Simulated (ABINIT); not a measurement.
Crystal: MoPd.

```
Pd Mo
1.0
     2.79390    0.00000    0.00000
    -1.39695    2.41958    0.00000
     0.00000    0.00000    4.56637
Pd Mo
1 1
Direct
  0.33333 0.66667 0.00000
  0.66667 0.33333 0.50000
```

The cell comes from a database or a generator and needn't be the stable form of this composition.

| Quantity | Value |
| --- | --- |
| Program | ABINIT 10.8.3 (patched build) |
| Task | relaxation of cell and atoms |
| Functional | PBEsol |
| Potentials or basis | PseudoDojo NC SR PBEsol v0.4.1 standard |
| Cutoff | 1116 eV |
| k mesh | 8 × 8 × 4 |
| Occupations | fermi-dirac, width 0.05 eV |
| Spin | no spin polarisation |

At the start: pressure -9.9 GPa; volume 15.43 Å³/atom.

Task: How do energy, volume and symmetry change on relaxing?

Result: Over 6 steps the energy falls by 23.4 meV/atom and the volume is 14.78 Å³/atom (-4.3 %); space group P-6m2 (No. 187, to 0.05 Å).

The path:
| step | energy change (eV) | largest force (eV/Å) | pressure (GPa) | volume (Å³) |
| --- | --- | --- | --- | --- |
| 1 | 0.0000 | 0.0000 | -9.93 | 30.87 |
| 2 | -0.0406 | 0.0000 | -3.21 | 29.94 |
| 3 | -0.0460 | 0.0000 | 0.45 | 29.50 |
| 4 | -0.0464 | 0.0000 | 0.29 | 29.52 |
| 5 | -0.0468 | 0.0000 | 0.01 | 29.55 |
| 6 | -0.0468 | 0.0000 | 0.00 | 29.55 |

Final structure:
```yaml
crystal:
  lattice:
    - [2.73935, 0.00000, 0.00000]
    - [-1.36967, 2.37235, 0.00000]
    - [0.00000, 0.00000, 4.54738]
  atoms:
    - { symbol: Pd, position: [0.33333, 0.66667, 0.00000] }
    - { symbol: Mo, position: [0.66667, 0.33333, 0.50000] }
```

The PBEsol cell relaxation behind this (2 atoms in its input) needed 2 min (wall time) on 4 MPI ranks of Arm Neoverse V1. The command was `mpirun --bind-to none -np 4 abinit run.abi > log 2>&1`. The host was shared with other jobs.
